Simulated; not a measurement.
**ZnRe: a listed cell, distorted in several ways**

A set of self-consistent runs on ZnRe under moves of single atoms, other functionals, to map its energy surface near the listed cell.

Method: DFT PBEsol, scalar-relativistic, plane waves, PAW.

### 1 The structure to begin with

It takes space group P-6m2 (No. 187, hexagonal). The conventional cell has a = 2.748 Å, b = 2.748 Å, c = 4.494 Å, α = 90.00°, β = 90.00°, γ = 120.00°. Around Zn (site symmetry -6m2) lie 6 Zn at 2.75 Å and 6 Re at 2.75 Å. Re (site symmetry -6m2) has 6 Re at 2.75 Å and 6 Zn at 2.75 Å as nearest neighbours.

Structure file:

```cif
data_structure
_symmetry_space_group_name_H-M 'P-6m2'
_symmetry_Int_Tables_number 187
_cell_length_a 2.7482
_cell_length_b 2.7482
_cell_length_c 4.4941
_cell_angle_alpha 90.000
_cell_angle_beta 90.000
_cell_angle_gamma 120.000
_cell_volume 29.39
loop_
_atom_site_label
_atom_site_type_symbol
_atom_site_symmetry_multiplicity
_atom_site_Wyckoff_symbol
_atom_site_fract_x
_atom_site_fract_y
_atom_site_fract_z
_atom_site_occupancy
Zn1 Zn 1 a 0.00000 0.00000 0.00000 1
Re1 Re 1 d 0.33333 0.66667 0.50000 1
```

The structure comes from the Materials Project (structure only).

### 2 Another functional, on a distorted cell: r2SCAN

What differs from the listed cell: strain xx, yy, zz, yz, xz, xy = +2.2, +2.2, +2.2, +0.0, +0.0, +0.0 %.

input.yaml

```yaml
crystal:
  lattice:
    - [2.8088165582, 0.0, 0.0]
    - [-1.404408279, 2.432506494, 0.0]
    - [0.0, 0.0, 4.5931601553]
  atoms:
    - { symbol: Zn, position: [0.0, 0.0, 0.0] }
    - { symbol: Re, position: [0.33333333, 0.66666667, 0.5] }
basis:
  ecutwfc: 500
kpoints:
  mp_grid: { grid: [18, 18, 10] }
hamiltonian:
  xc: r2scan
scf:
  occupations: { method: gaussian, width: 0.1 }
output:
  forces: true
  stress: true
  eigenvalues: true
```

Log (excerpt; [...] marks lines left out):

```text
Warning: RAYON_NUM_THREADS=1 ignored (pool sized by the plan → 1); use --threads N
[...]
Pseudopotentials: kind: paw
Pseudopotential: Zn, paw, valence charge 12, recommended cutoff 500 eV (meta_gga), Zn.paw
Pseudopotential: Re, paw, valence charge 15, recommended cutoff 500 eV (meta_gga), Re.paw
Functional definition: r2SCAN
[...]
Crystal: 2 atoms, lattice volume = 31.383 Å³
Basis set: ecut = 500 eV, 785 PW (Γ), exchange–correlation on 96×96×144 points (64 copies of the dense FFT grid, shifted against one another)
Bands: 18, of which v1, the nominal top of the filled ones, is band 14 counted from 1 (13 counted from 0)
Symmetry: 12 space group operations
Space group: P-6m2 (ITA 187), of the structure as read, at distance tolerance 3.2e-5 Å
k-points: 222 of 3240 (time reversal used)
[...]
SCF iter   1: F=—  HF=-14205.897723 eV  |F-HF|=—  |Δ(HF+E_count)|=         —  Δρ=1.94e-2  dr2=7.33e-2  dr2_τ=5.70e-2  ethr=1.77e-3  ⟨swp⟩=5.0  Hψ=19051  notcnv=0
[...]
SCF iter   8: F=-14205.892135 eV  HF=-14205.892135 eV  |F-HF|=3.46e-11  |Δ(HF+E_count)|=   5.45e-8  Δρ=2.35e-6  dr2=1.23e-9  dr2_τ=2.34e-10  ethr=3.70e-10  ⟨swp⟩=5.8  Hψ=17144  notcnv=0
[...]
SCF converged after 8 iterations
Free energy (F): -14205.892135 eV
[...]
E sigma→0 (E₀):  -14205.889559 eV
Entropy (-TS):   -0.005151 eV (-2.575 meV/atom)
Fermi energy:    16.211224 eV
[...]
--- Forces (eV/Å), atoms counted from 1 ---
  atom   1  Zn     0.00000000     0.00000000     0.00000000
  atom   2  Re    -0.00000000    -0.00000000     0.00000000
[...]
--- Stress (GPa, compression-positive) ---
      -19.125163       0.000000      -0.000000
        0.000000     -19.125163      -0.000000
       -0.000000      -0.000000     -16.754240
  P = ⅓ Tr σ = -18.3349 GPa (-183.349 kbar)
--- Band table (eV; the first three rows and the last of 222) ---
  k-point 0: bands = ["-65.8987", "-27.2268", "-26.6536", "-26.6536", "5.9518", "8.2489", "8.7766", "8.7766", "9.1474", "9.1474", "11.1440", "14.5595", "14.9774", "14.9774", "17.9160", "17.9160", "20.7526", "30.5970"]
[...]
```

Wall time 46 s (1 thread of an Arm CPU, shared host); peak memory 0.54 GiB.

### 3 A single atom displaced

The change: atom 1 (Zn) moved by 0.15 Å.

input.yaml

```yaml
crystal:
  lattice:
    - [2.7482183437, 0.0, 0.0]
    - [-1.3741091718, 2.3800269008, 0.0]
    - [0.0, 0.0, 4.494066]
  atoms:
    - { symbol: Zn, position: [-0.0303820397, -0.044957475, 0.0228879594] }
    - { symbol: Re, position: [0.33333333, 0.66666667, 0.5] }
basis:
  ecutwfc: 420
kpoints:
  mp_grid: { grid: [15, 15, 8] }
hamiltonian:
  xc: pbesol
scf:
  occupations: { method: gaussian, width: 0.1 }
output:
  forces: true
  stress: true
  eigenvalues: true
```

Log (excerpt; [...] marks lines left out):

```text
Warning: RAYON_NUM_THREADS=1 ignored (pool sized by the plan → 1); use --threads N
[...]
Pseudopotentials: kind: paw
Pseudopotential: Zn, paw, valence charge 12, recommended cutoff 420 eV (normal), Zn.paw
Pseudopotential: Re, paw, valence charge 15, recommended cutoff 420 eV (normal), Re.paw
Functional definition: PBEsol
[...]
Crystal: 2 atoms, lattice volume = 29.395 Å³
Basis set: ecut = 420 eV, 573 PW (Γ), exchange–correlation on 40×40×64 points (8 copies of the dense FFT grid, shifted against one another)
Bands: 18, of which v1, the nominal top of the filled ones, is band 14 counted from 1 (13 counted from 0)
Symmetry: 1 space group operations
Space group: P1 (ITA 1), of the structure as read, at distance tolerance 3.1e-5 Å
k-points: 901 of 1800 (time reversal used)
[...]
SCF iter   1: F=—  HF=-14017.589635 eV  |F-HF|=—  |Δ(HF+E_count)|=         —  Δρ=8.13e-3  dr2=3.68e-2  ethr=1.77e-3  ⟨swp⟩=5.0  Hψ=78476  notcnv=0
[...]
SCF iter   7: F=-14017.581783 eV  HF=-14017.581784 eV  |F-HF|=7.20e-8  |Δ(HF+E_count)|=   5.80e-8  Δρ=1.01e-5  dr2=8.40e-8  ethr=3.70e-10  ⟨swp⟩=6.1  Hψ=72255  notcnv=0
[...]
SCF converged after 7 iterations
Free energy (F): -14017.581783 eV
[...]
E sigma→0 (E₀):  -14017.578508 eV
Entropy (-TS):   -0.006551 eV (-3.275 meV/atom)
Fermi energy:    17.522428 eV
[...]
--- Forces (eV/Å), atoms counted from 1 ---
  atom   1  Zn     0.04836433     0.17656796    -0.93004304
  atom   2  Re    -0.04836434    -0.17656759     0.93014687
[...]
--- Stress (GPa, compression-positive) ---
       -7.530369       0.137667      -0.185998
        0.137667      -9.104015      -0.611505
       -0.185998      -0.611505      -7.324386
  P = ⅓ Tr σ = -7.9863 GPa (-79.863 kbar)
--- Band table (eV; the first three rows and the last of 901) ---
  k-point 0: bands = ["-62.5133", "-24.5207", "-23.8473", "-23.8404", "7.2434", "9.6233", "10.2670", "10.2704", "10.6210", "10.6663", "12.5264", "16.0039", "16.2842", "16.3023", "19.2429", "19.2641", "22.2394", "31.4616"]
[...]
```

Run time: 68 s. Hardware: 1 thread of an Arm CPU, shared host; peak memory 0.75 GiB.

### 4 Another functional, on a distorted cell: PBE

Against the listed cell: strain xx, yy, zz, yz, xz, xy = +3.2, +3.2, -5.8, +0.0, +0.0, +0.0 %.

input.yaml

```yaml
crystal:
  lattice:
    - [2.835611687, 0.0, 0.0]
    - [-1.4178058435, 2.4557117562, 0.0]
    - [0.0, 0.0, 4.2325113588]
  atoms:
    - { symbol: Zn, position: [0.0, 0.0, 0.0] }
    - { symbol: Re, position: [0.33333333, 0.66666667, 0.5] }
basis:
  ecutwfc: 420
kpoints:
  mp_grid: { grid: [18, 18, 10] }
hamiltonian:
  xc: pbe
scf:
  occupations: { method: gaussian, width: 0.1 }
output:
  forces: true
  stress: true
  eigenvalues: true
```

Log (excerpt; [...] marks lines left out):

```text
Warning: RAYON_NUM_THREADS=1 ignored (pool sized by the plan → 1); use --threads N
[...]
Pseudopotentials: kind: paw
Pseudopotential: Zn, paw, valence charge 12, recommended cutoff 420 eV (normal), Zn.paw
Pseudopotential: Re, paw, valence charge 15, recommended cutoff 420 eV (normal), Re.paw
Functional definition: PBE
[...]
Crystal: 2 atoms, lattice volume = 29.473 Å³
Basis set: ecut = 420 eV, 579 PW (Γ), exchange–correlation on 40×40×60 points (8 copies of the dense FFT grid, shifted against one another)
Bands: 18, of which v1, the nominal top of the filled ones, is band 14 counted from 1 (13 counted from 0)
Symmetry: 12 space group operations
Space group: P-6m2 (ITA 187), of the structure as read, at distance tolerance 3.1e-5 Å
k-points: 222 of 3240 (time reversal used)
[...]
SCF iter   1: F=—  HF=-14186.508993 eV  |F-HF|=—  |Δ(HF+E_count)|=         —  Δρ=6.93e-3  dr2=2.77e-2  ethr=1.77e-3  ⟨swp⟩=5.0  Hψ=19504  notcnv=0
[...]
SCF iter   6: F=-14186.503072 eV  HF=-14186.503072 eV  |F-HF|=1.49e-8  |Δ(HF+E_count)|=   1.31e-6  Δρ=2.04e-5  dr2=6.35e-8  ethr=3.70e-10  ⟨swp⟩=6.3  Hψ=18585  notcnv=0
[...]
SCF converged after 6 iterations
Free energy (F): -14186.503072 eV
[...]
E sigma→0 (E₀):  -14186.499788 eV
Entropy (-TS):   -0.006566 eV (-3.283 meV/atom)
Fermi energy:    17.514180 eV
[...]
--- Forces (eV/Å), atoms counted from 1 ---
  atom   1  Zn     0.00000000     0.00000000     0.00000000
  atom   2  Re    -0.00000000    -0.00000000     0.00000000
[...]
--- Stress (GPa, compression-positive) ---
      -10.609578      -0.000000      -0.000000
        0.000000     -10.609578      -0.000000
       -0.000000      -0.000000      12.048010
  P = ⅓ Tr σ = -3.0570 GPa (-30.570 kbar)
--- Band table (eV; the first three rows and the last of 222) ---
  k-point 0: bands = ["-62.4788", "-24.4494", "-23.9586", "-23.9586", "7.4062", "9.8058", "10.4172", "10.4172", "10.6815", "10.6815", "13.2122", "16.3297", "16.3297", "16.9401", "18.9617", "18.9617", "23.9345", "30.9785"]
[...]
```

It took 17 s on 1 thread of an Arm CPU, shared host; peak memory 0.41 GiB.

### 5 Results

| step | case | energy (meV/atom) | pressure (GPa) | largest force (eV/Å) | gap on the mesh (eV) |
| --- | --- | --- | --- | --- | --- |
| 2 | another functional, on a distorted cell: r2SCAN | n/a | -18.3 | 0.00 | 0.00 |
| 3 | a single atom displaced | +0.0 | -8.0 | 0.95 | 0.00 |
| 4 | another functional, on a distorted cell: PBE | n/a | -3.1 | 0.00 | 0.00 |

Energies are counted from step 3, with the smearing taken to zero. Other atoms or functionals have another zero of energy (n/a). A gap of 0.00 means none on the mesh at this level.

Spin-orbit coupling is left out for Re.
